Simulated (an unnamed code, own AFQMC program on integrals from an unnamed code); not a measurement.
# PtH2O (singlet): AFQMC on the coupled-cluster ladder at scale of all distances = 1.526, def2-SVP

How near does AFQMC come to the top of the ladder for PtH2O (singlet)?

Program: unnamed code, Gaussian basis, and an in-house AFQMC program on its integrals; all values are calculated. Level of theory: def2-SVP, frozen cores. These are calculated values, not measurements.

The runs, in order: PBE (unrestricted); CCSD(T) on RHF; r2SCAN (unrestricted); PBE0 (unrestricted); CCSDT(Q) on RHF; B3LYP (unrestricted); wB97M-V (unrestricted); B2PLYP (unrestricted); Phaseless AFQMC, CISD trial on RHF; UHF; CCSD(T) on UHF; CCSDT(Q) on UHF; Phaseless AFQMC, CISD trial on UHF.

19 further runs of the same task are left out: 8 that didn't finish, 11 set aside as unsound or not needed.

## (1) What is computed

The geometry derives from a PBE0/def2-TZVP stationary point (not a proven minimum). All distances are scaled together. No spin-orbit coupling is included. Elements past krypton take def2 core potentials.

4 atoms, charge 0, spin multiplicity 1.

Atoms are counted from 1 here; the program's logs count them from 0.

No contacts short enough for the rule that draws bonds.

## (2) PBE (unrestricted)

Contents of in.yaml:

```yaml
crystal:
  periodic: [false, false, false]
  atoms:
    - {symbol: Pt, position_ang: [0.007352, 0.000000, 0.265652]}
    - {symbol: O, position_ang: [-0.168455, 0.000000, -2.834498]}
    - {symbol: H, position_ang: [0.625493, -1.186098, -3.211553]}
    - {symbol: H, position_ang: [0.625495, 1.186097, -3.211553]}
basis:
  gaussian: {orbitals: def2-SVP}
magnetization: {spin_polarized: true, initial_magnetization: 0}
hamiltonian: {xc: {name: PBE}}
output: {orbitals: {seedname: orbitals}}
```

Command:

```
dft run in.yaml --threads 1 --pin off --events-out ev --progress --plain --max-ram 5632MiB --backend cpu
```

The program printed:

```text
Functional definition: PBE
  name "PBE"
  cite "Perdew, Burke & Ernzerhof, Phys. Rev. Lett. 77, 3865 (1996) doi:10.1103/PhysRevLett.77.3865"
  parent pbe
  parameter kappa = 0.804
  parameter beta = 0.06672455060314922
  exchange = pbe_x(kappa = kappa, mu = beta*pi^2/3)
  correlation = pbe_c(beta = beta)
592 factors; their error is unknown
mean field evaluation 1: about -5307.7916 eV, gradient 4.4e1 eV
mean field evaluation 2: about -5097.0500 eV, gradient 1.7e2 eV
mean field evaluation 4: about -5135.5136 eV, gradient 1.2e2 eV
mean field evaluation 8: about -5317.1818 eV, gradient 5.0e-1 eV
mean field evaluation 16: about -5317.1901 eV, gradient 3.0e-1 eV
mean field evaluation 32: about -5317.5194 eV, gradient 3.1e-5 eV
mean field evaluation 64: about -5317.4654 eV, gradient 2.8e-6 eV
mean field evaluation 96: about -5317.4654 eV, gradient 6.1e-2 eV
mean field evaluation 128: about -5317.4817 eV, gradient 2.1e-6 eV
mean field evaluation 160: about -5313.8265 eV, gradient 2.0e1 eV
mean field evaluation 192: about -5315.3459 eV, gradient 5.0e0 eV
mean field evaluation 224: about -5316.6327 eV, gradient 2.1e0 eV
mean field -5317.51939606 eV, -195.4152334609 hartree, gradient 2.4e-6 eV, S^2 0.862466; 12 other end points of the search recorded, 0 dependent functions left out
reference -5317.51943213 eV, -195.4152347865 hartree; 14, 14 occupied and 42, 42 virtual orbitals, 592 factors
Total energy: -5317.51943213 eV, -195.4152347865 hartree
```

Run time: 29 s. Hardware: 1 thread of AMD EPYC 7R13 (Zen 3), shared host; peak memory 1.6 GiB.

From the report: ⟨S²⟩ of the determinant 0.862 (pure singlet: 0.00). The determinant is far from a pure spin state, so its energy mixes those of several spin states (harmless only where they are near-degenerate, as at dissociation).

## (3) CCSD(T) on RHF

in.yaml, as its differences from that of step 2:

```diff
@@ -9,4 +9,3 @@
   gaussian: {orbitals: def2-SVP}
-magnetization: {spin_polarized: true, initial_magnetization: 0}
-hamiltonian: {xc: {name: PBE}}
-output: {orbitals: {seedname: orbitals}}
+magnetization: {spin_polarized: false}
+correlation: {method: ccsd_t, electrons: outside_noble_gas, hamiltonian_folder: ham}
```

Command:

```
dft run in.yaml --threads 1 --pin off --events-out ev --progress --plain --max-ram 16896MiB --backend cuda --devices 0, --max-vram 18GiB
```

The program printed, shortened:

```text
Functional definition: HF
  name "HF"
  cite "Fock, Z. Phys. 61, 126 (1930) doi:10.1007/BF01340294"
  parent pbe
[...]
559 factors; integrals over basis functions are off by at most 7.4e-4 eV
[...]
mean field -5281.43158514 eV, -194.0890308710 hartree, gradient 3.9e-6 eV, S^2 0.000000; 10 other end points of the search recorded, 0 dependent functions left out; unrestricted orbitals would lower it
[...]
determinant -5281.43158514 eV, -194.0890308710 hartree, with singles and doubles -5294.46961268 eV, -194.5681695457 hartree
determinant -5279.36958465 eV, -194.0132537505 hartree, with singles and doubles -5292.51076433 eV, -194.4961831965 hartree
determinant -5279.35904828 eV, -194.0128665462 hartree, with singles and doubles -5292.50247797 eV, -194.4958786784 hartree
determinant -5279.25990591 eV, -194.0092231313 hartree, with singles and doubles -5292.40011494 eV, -194.4921169065 hartree
determinant -5279.25950417 eV, -194.0092083677 hartree, with singles and doubles -5292.40007134 eV, -194.4921153040 hartree
unrestricted determinant -5282.87254168 eV, -194.1419850473 hartree, S^2 1.9287
5 core orbitals not correlated: weight in the atoms' cores, before any rotation towards them, 1.000 or more for the frozen orbitals, at most 0.000 for the correlated occupied ones
reference -5281.43158514 eV, -194.0890308710 hartree; 9, 9 occupied and 42, 42 virtual orbitals, 559 factors
second order -12.94625333 eV of doubles, -0.00000000 eV of singles
cycle   1  -13.03782855 eV  change    2.0e-4 eV  update   1.4e-2
[...]
cycle  38  -13.05400984 eV  change   -1.0e-5 eV  update   1.8e-5
perturbative correction -0.47051101 eV, -0.0172909605 hartree
Total energy: -5294.95610599 eV, -194.5860478448 hartree
```

It took 49 s on 1 × NVIDIA H100 80GB HBM3 with 1 thread of AMD EPYC 7R13 (Zen 3), shared host; peak host memory 1.6 GiB.

From the report: correlation -13.5245 eV; T1 0.087; largest double amplitude 0.11.

This run also writes the integrals to the folder ham.

## (4) r2SCAN (unrestricted)

in.yaml, as its differences from that of step 3:

```diff
@@ -9,3 +9,3 @@
   gaussian: {orbitals: def2-SVP}
-magnetization: {spin_polarized: false}
-correlation: {method: ccsd_t, electrons: outside_noble_gas, hamiltonian_folder: ham}
+magnetization: {spin_polarized: true, initial_magnetization: 0}
+hamiltonian: {xc: {name: r2SCAN}}
```

Command:

```
dft run in.yaml --threads 1 --pin off --events-out ev --progress --plain --max-ram 5632MiB --backend cpu
```

The program printed, shortened:

```text
Functional definition: r2SCAN
  name "r2SCAN"
  cite "Furness, Kaplan, Ning, Perdew & Sun, J. Phys. Chem. Lett. 11, 8208 (2020) doi:10.1021/acs.jpclett.0c02405"
  cite "Furness, Kaplan, Ning, Perdew & Sun, J. Phys. Chem. Lett. 11, 9248 (2020) doi:10.1021/acs.jpclett.0c03077"
  parent r2scan
[...]
592 factors; their error is unknown
[...]
mean field -5318.36778261 eV, -195.4464110917 hartree, gradient 1.5e-6 eV, S^2 0.919263; 12 other end points of the search recorded, 0 dependent functions left out
reference -5318.36779932 eV, -195.4464117059 hartree; 14, 14 occupied and 42, 42 virtual orbitals, 592 factors
Total energy: -5318.36779932 eV, -195.4464117059 hartree
```

Wall time 44 s (1 thread of AMD EPYC 7R13 (Zen 3), shared host); peak memory 1.6 GiB.

From the report: ⟨S²⟩ of the determinant 0.919 (pure singlet: 0.00). The determinant is far from a pure spin state, so its energy mixes those of several spin states (harmless only where they are near-degenerate, as at dissociation).

## (5) PBE0 (unrestricted)

in.yaml, as its differences from that of step 4:

```diff
@@ -10,2 +10,3 @@
 magnetization: {spin_polarized: true, initial_magnetization: 0}
-hamiltonian: {xc: {name: r2SCAN}}
+hamiltonian: {xc: {name: PBE0}}
+output: {orbitals: {seedname: orbitals}}
```

Launched as before.

The program printed, shortened:

```text
Functional definition: PBE0
  name "PBE0"
  cite "Adamo & Barone, J. Chem. Phys. 110, 6158 (1999) doi:10.1063/1.478522"
  cite "Perdew, Burke & Ernzerhof, Phys. Rev. Lett. 77, 3865 (1996) doi:10.1103/PhysRevLett.77.3865"
  parent pbe
[...]
559 factors; integrals over basis functions are off by at most 7.4e-4 eV
[...]
mean field -5315.51716862 eV, -195.3416529598 hartree, gradient 4.2e-6 eV, S^2 0.883753; 9 other end points of the search recorded, 0 dependent functions left out
reference -5315.51719639 eV, -195.3416539805 hartree; 14, 14 occupied and 42, 42 virtual orbitals, 559 factors
Total energy: -5315.51719639 eV, -195.3416539805 hartree
```

Wall time 13 s (1 thread of AMD EPYC 7R13 (Zen 3), shared host); peak memory 1.6 GiB.

From the report: ⟨S²⟩ of the determinant 0.884 (pure singlet: 0.00). The determinant is far from a pure spin state, so its energy mixes those of several spin states (harmless only where they are near-degenerate, as at dissociation).

## (6) CCSDT(Q) on RHF

in.yaml, as its differences from that of step 5:

```diff
@@ -9,4 +9,3 @@
   gaussian: {orbitals: def2-SVP}
-magnetization: {spin_polarized: true, initial_magnetization: 0}
-hamiltonian: {xc: {name: PBE0}}
-output: {orbitals: {seedname: orbitals}}
+magnetization: {spin_polarized: false}
+correlation: {method: ccsdt_q, electrons: outside_noble_gas}
```

Command:

```
dft run in.yaml --threads 1 --pin off --events-out ev --progress --plain --max-ram 16896MiB --backend cuda --devices 0, --max-vram 18GiB
```

The program printed, shortened:

```text
Functional definition: HF
  name "HF"
  cite "Fock, Z. Phys. 61, 126 (1930) doi:10.1007/BF01340294"
  parent pbe
[...]
995 factors; integrals over basis functions are off by at most 1.4e-7 eV
[...]
mean field -5281.43191354 eV, -194.0890429395 hartree, gradient 3.9e-6 eV, S^2 0.000000; 9 other end points of the search recorded, 0 dependent functions left out; unrestricted orbitals would lower it
[...]
determinant -5281.43191354 eV, -194.0890429395 hartree, with singles and doubles -5294.46994809 eV, -194.5681818716 hartree
determinant -5279.36978484 eV, -194.0132611074 hartree, with singles and doubles -5292.51099063 eV, -194.4961915128 hartree
determinant -5279.35925369 eV, -194.0128740950 hartree, with singles and doubles -5292.50271181 eV, -194.4958872719 hartree
determinant -5279.26013821 eV, -194.0092316681 hartree, with singles and doubles -5292.40037374 eV, -194.4921264172 hartree
determinant -5279.25973711 eV, -194.0092169280 hartree, with singles and doubles -5292.40033183 eV, -194.4921248770 hartree
unrestricted determinant -5282.87278416 eV, -194.1419939582 hartree, S^2 1.9287
5 core orbitals not correlated: weight in the atoms' cores, before any rotation towards them, 1.000 or more for the frozen orbitals, at most 0.000 for the correlated occupied ones
reference -5281.43191354 eV, -194.0890429395 hartree; 9, 9 occupied and 42, 42 virtual orbitals, 995 factors
second order -12.94630633 eV of doubles, -0.00000000 eV of singles
cycle   1  -12.36141218 eV  change    5.8e-1 eV  update   1.3e-1
[...]
cycle  85  -13.60824912 eV  change    2.4e-7 eV  update   1.2e-6
perturbative correction -0.07245202 eV, -0.0026625626 hartree
Total energy: -5295.11261467 eV, -194.5917994331 hartree
```

It took 50 s on 1 × NVIDIA H100 80GB HBM3 with 1 thread of AMD EPYC 7R13 (Zen 3), shared host; peak host memory 1.6 GiB.

From the report: correlation -13.6807 eV; T1 0.108; largest double amplitude 0.33.

## (7) B3LYP (unrestricted)

in.yaml, as its differences from that of step 6:

```diff
@@ -9,3 +9,3 @@
   gaussian: {orbitals: def2-SVP}
-magnetization: {spin_polarized: false}
-correlation: {method: ccsdt_q, electrons: outside_noble_gas}
+magnetization: {spin_polarized: true, initial_magnetization: 0}
+hamiltonian: {xc: {name: B3LYP}}
```

Command:

```
dft run in.yaml --threads 1 --pin off --events-out ev --progress --plain --max-ram 5632MiB --backend cpu
```

The program printed, shortened:

```text
Functional definition: B3LYP
  name "B3LYP"
  cite "Stephens, Devlin, Chabalowski & Frisch, J. Phys. Chem. 98, 11623 (1994) doi:10.1021/j100096a001"
  cite "Becke, Phys. Rev. A 38, 3098 (1988) doi:10.1103/PhysRevA.38.3098"
  cite "Lee, Yang & Parr, Phys. Rev. B 37, 785 (1988) doi:10.1103/PhysRevB.37.785"
  cite "Vosko, Wilk & Nusair, Can. J. Phys. 58, 1200 (1980) doi:10.1139/p80-159"
[...]
559 factors; integrals over basis functions are off by at most 7.4e-4 eV
[...]
mean field -5319.54655096 eV, -195.4897300296 hartree, gradient 4.3e-6 eV, S^2 0.895148; 9 other end points of the search recorded, 0 dependent functions left out
reference -5319.54675596 eV, -195.4897375633 hartree; 14, 14 occupied and 42, 42 virtual orbitals, 559 factors
Total energy: -5319.54675596 eV, -195.4897375633 hartree
```

Wall time 15 s (1 thread of AMD EPYC 7R13 (Zen 3), shared host); peak memory 1.6 GiB.

From the report: ⟨S²⟩ of the determinant 0.895 (pure singlet: 0.00). The determinant is far from a pure spin state, so its energy mixes those of several spin states (harmless only where they are near-degenerate, as at dissociation).

## (8) wB97M-V (unrestricted)

in.yaml, as its differences from that of step 7:

```diff
@@ -10,2 +10,3 @@
 magnetization: {spin_polarized: true, initial_magnetization: 0}
-hamiltonian: {xc: {name: B3LYP}}
+hamiltonian: {xc: {name: wB97M-V}}
+output: {orbitals: {seedname: orbitals}}
```

Launched as before.

The program printed, shortened:

```text
Functional definition: wB97M-V
  name "wB97M-V"
  cite "Mardirossian & Head-Gordon, J. Chem. Phys. 144, 214110 (2016) doi:10.1063/1.4952647"
  cite "Becke, J. Chem. Phys. 107, 8554 (1997) doi:10.1063/1.475007"
  cite "Vydrov & Van Voorhis, J. Chem. Phys. 133, 244103 (2010) doi:10.1063/1.3521275"
  # Of w^i u^j: cxij and so on, Table III.
[...]
  gx(w, u) = 1 - cx + cx01*u + cx10*w
  gss(w, u) = css00 + css04*u^4 + css10*w + css20*w^2 + css43*w^4*u^3
  gos(w, u) = cos00 + cos10*w + (cos20 + cos21*u)*w^2 + (cos60 + cos61*u)*w^6
[...]
      + integral(e_c_pw_mod_opposite_spin*gos(b97_w_opposite, b97_u_opposite)) + vv10(b, c)
559 factors; integrals over basis functions are off by at most 7.4e-4 eV
142 factors; integrals over basis functions are off by at most 2.8e-5 eV
[...]
mean field -5314.70245561 eV, -195.3117128088 hartree, gradient 5.3e-6 eV, S^2 0.688954; 10 other end points of the search recorded, 0 dependent functions left out
reference -5314.70249878 eV, -195.3117143952 hartree; 14, 14 occupied and 42, 42 virtual orbitals, 559 factors
Total energy: -5314.70249878 eV, -195.3117143952 hartree
```

Run time: 47 s. Hardware: 1 thread of AMD EPYC 7R13 (Zen 3), shared host; peak memory 1.6 GiB.

From the report: ⟨S²⟩ of the determinant 0.689 (pure singlet: 0.00). The determinant is far from a pure spin state, so its energy mixes those of several spin states (harmless only where they are near-degenerate, as at dissociation).

## (9) B2PLYP (unrestricted)

in.yaml, as its differences from that of step 8:

```diff
@@ -10,3 +10,3 @@
 magnetization: {spin_polarized: true, initial_magnetization: 0}
-hamiltonian: {xc: {name: wB97M-V}}
-output: {orbitals: {seedname: orbitals}}
+hamiltonian: {xc: {name: B2PLYP}}
+correlation: {electrons: outside_noble_gas}
```

The command is unchanged.

The program printed, shortened:

```text
Functional definition: B2PLYP
  name "B2PLYP"
  cite "Grimme, J. Chem. Phys. 124, 034108 (2006) doi:10.1063/1.2148954"
  cite "Becke, Phys. Rev. A 38, 3098 (1988) doi:10.1103/PhysRevA.38.3098"
  cite "Lee, Yang & Parr, Phys. Rev. B 37, 785 (1988) doi:10.1103/PhysRevB.37.785"
[...]
559 factors; integrals over basis functions are off by at most 7.4e-4 eV
[...]
mean field -5305.48685597 eV, -194.9730457687 hartree, gradient 2.8e-6 eV, S^2 1.181439; 11 other end points of the search recorded, 0 dependent functions left out
5 core orbitals not correlated: weight in the atoms' cores, before any rotation towards them, 1.000 or more for the frozen orbitals, at most 0.000 for the correlated occupied ones
reference -5305.48698465 eV, -194.9730504977 hartree; 9, 9 occupied and 42, 42 virtual orbitals, 559 factors
second order -14.78196676 eV of doubles, -0.00000000 eV of singles
Total energy: -5309.47811568 eV, -195.1197218576 hartree
```

Wall time 46 s (1 thread of AMD EPYC 7R13 (Zen 3), shared host); peak memory 1.6 GiB.

From the report: ⟨S²⟩ of the determinant 1.181 (pure singlet: 0.00). The determinant is far from a pure spin state, so its energy mixes those of several spin states (harmless only where they are near-degenerate, as at dissociation).

## (10) Phaseless AFQMC, CISD trial on RHF

It reads the integrals that the CCSD(T) run on this determinant wrote.

Command:

```
afqmc ham --method phaseless --trial cisd --walkers 4000 --populations 20 --least-time 60 --time-step 0.005 --steps-per-block 50 --equilibration-blocks 40 --max-blocks 4000 --target-error 0.00051 --factor-cut 1e-05 --seed 3137 --release-times 0.24,0.6,1.2,1.8,2.6 --release-step 0.04 --release-every 4 --taylor-order 6
```

The program printed:

```text
orbitals 51  electrons 9 9  factors 391 of 559
reference energy -194.08903087 Eh
CCSD correlation -0.47972520 Eh in 42 cycles, weight of the determinant in the CISD state 0.6583
energy of the start -194.568771 Eh
 block  time / (1/Eh)  mean weight  energy / Eh
     1     0.250  0.9996  -194.556726
     2     0.500  0.9995  -194.563039
     3     0.750  1.0000  -194.569797
     4     1.000  0.9999  -194.574592
     5     1.250  1.0002  -194.576358
     6     1.500  0.9998  -194.577869
     7     1.750  1.0001  -194.578525
     8     2.000  1.0001  -194.581953
     9     2.250  1.0004  -194.583107
    10     2.500  1.0000  -194.582457
    13     3.250  0.9999  -194.582301
    17     4.250  1.0003  -194.585446
    21     5.250  1.0000  -194.585438
    25     6.250  0.9993  -194.585731
    29     7.250  0.9999  -194.585888
    33     8.250  0.9995  -194.587708
    37     9.250  1.0001  -194.588080
    41    10.250  0.9998  -194.592667
    45    11.250  0.9999  -194.591314
    49    12.250  1.0003  -194.590769
    53    13.250  0.9996  -194.587061
    57    14.250  1.0002  -194.591112
    61    15.250  1.0000  -194.590258
    65    16.250  0.9996  -194.587914
    69    17.250  1.0004  -194.591345
    73    18.250  0.9999  -194.592904
    77    19.250  1.0003  -194.593173
    81    20.250  0.9997  -194.587195
    85    21.250  0.9999  -194.585309
    89    22.250  1.0001  -194.592152
    93    23.250  0.9998  -194.595101
    97    24.250  1.0003  -194.589551
   101    25.250  1.0005  -194.590579
   105    26.250  0.9999  -194.587973
   109    27.250  0.9998  -194.592713
   113    28.250  1.0010  -194.592510
   117    29.250  0.9998  -194.594340
   121    30.250  1.0003  -194.589025
   125    31.250  0.9995  -194.594728
   129    32.250  1.0011  -194.586110
   133    33.250  1.0003  -194.587175
   137    34.250  0.9998  -194.589968
   141    35.250  1.0004  -194.590099
   145    36.250  1.0007  -194.590354
   149    37.250  1.0002  -194.585514
   153    38.250  1.0000  -194.596545
   157    39.250  1.0007  -194.590687
   161    40.250  1.0003  -194.592621
   165    41.250  1.0003  -194.596296
error from the spread of 20 populations
released: time / (1/Eh)  energy / Eh  error  mean overlap
  0.24  -194.590222  0.000543  0.9976
  0.60  -194.589572  0.000854  1.0006
  1.20  -194.589424  0.001490  0.9962
  1.80  -194.591853  0.001699  0.9965
  2.60  -194.592212  0.004221  0.9862
energy -194.591165 +/- 0.000530 Eh
```

Energy -5295.0954 ± 0.0144 eV. Caveats: constraint bias not in the error.

## (11) UHF

in.yaml, as its differences from that of step 9:

```diff
@@ -10,3 +10,3 @@
 magnetization: {spin_polarized: true, initial_magnetization: 0}
-hamiltonian: {xc: {name: B2PLYP}}
-correlation: {electrons: outside_noble_gas}
+hamiltonian: {xc: hf}
+output: {orbitals: {seedname: orbitals}}
```

Command:

```
dft run in.yaml --threads 1 --pin off --events-out ev --progress --plain --max-ram 16896MiB --backend cuda --devices 0, --max-vram 18GiB
```

The program printed, shortened:

```text
Functional definition: HF
  name "HF"
  cite "Fock, Z. Phys. 61, 126 (1930) doi:10.1007/BF01340294"
  parent pbe
[...]
559 factors; integrals over basis functions are off by at most 7.4e-4 eV
[...]
mean field -5282.87254175 eV, -194.1419850498 hartree, gradient 1.9e-6 eV, S^2 1.928685; 15 other end points of the search recorded, 0 dependent functions left out
reference -5282.87254175 eV, -194.1419850498 hartree; 14, 14 occupied and 42, 42 virtual orbitals, 559 factors
Total energy: -5282.87254175 eV, -194.1419850498 hartree
```

Run time: 57 s. Hardware: 1 × NVIDIA H100 80GB HBM3 with 1 thread of AMD EPYC 7R13 (Zen 3), shared host; peak host memory 1.6 GiB.

From the report: ⟨S²⟩ of the determinant 1.929 (pure singlet: 0.00). The determinant is far from a pure spin state, so its energy mixes those of several spin states (harmless only where they are near-degenerate, as at dissociation).

(Continued in part 2 of 2.)
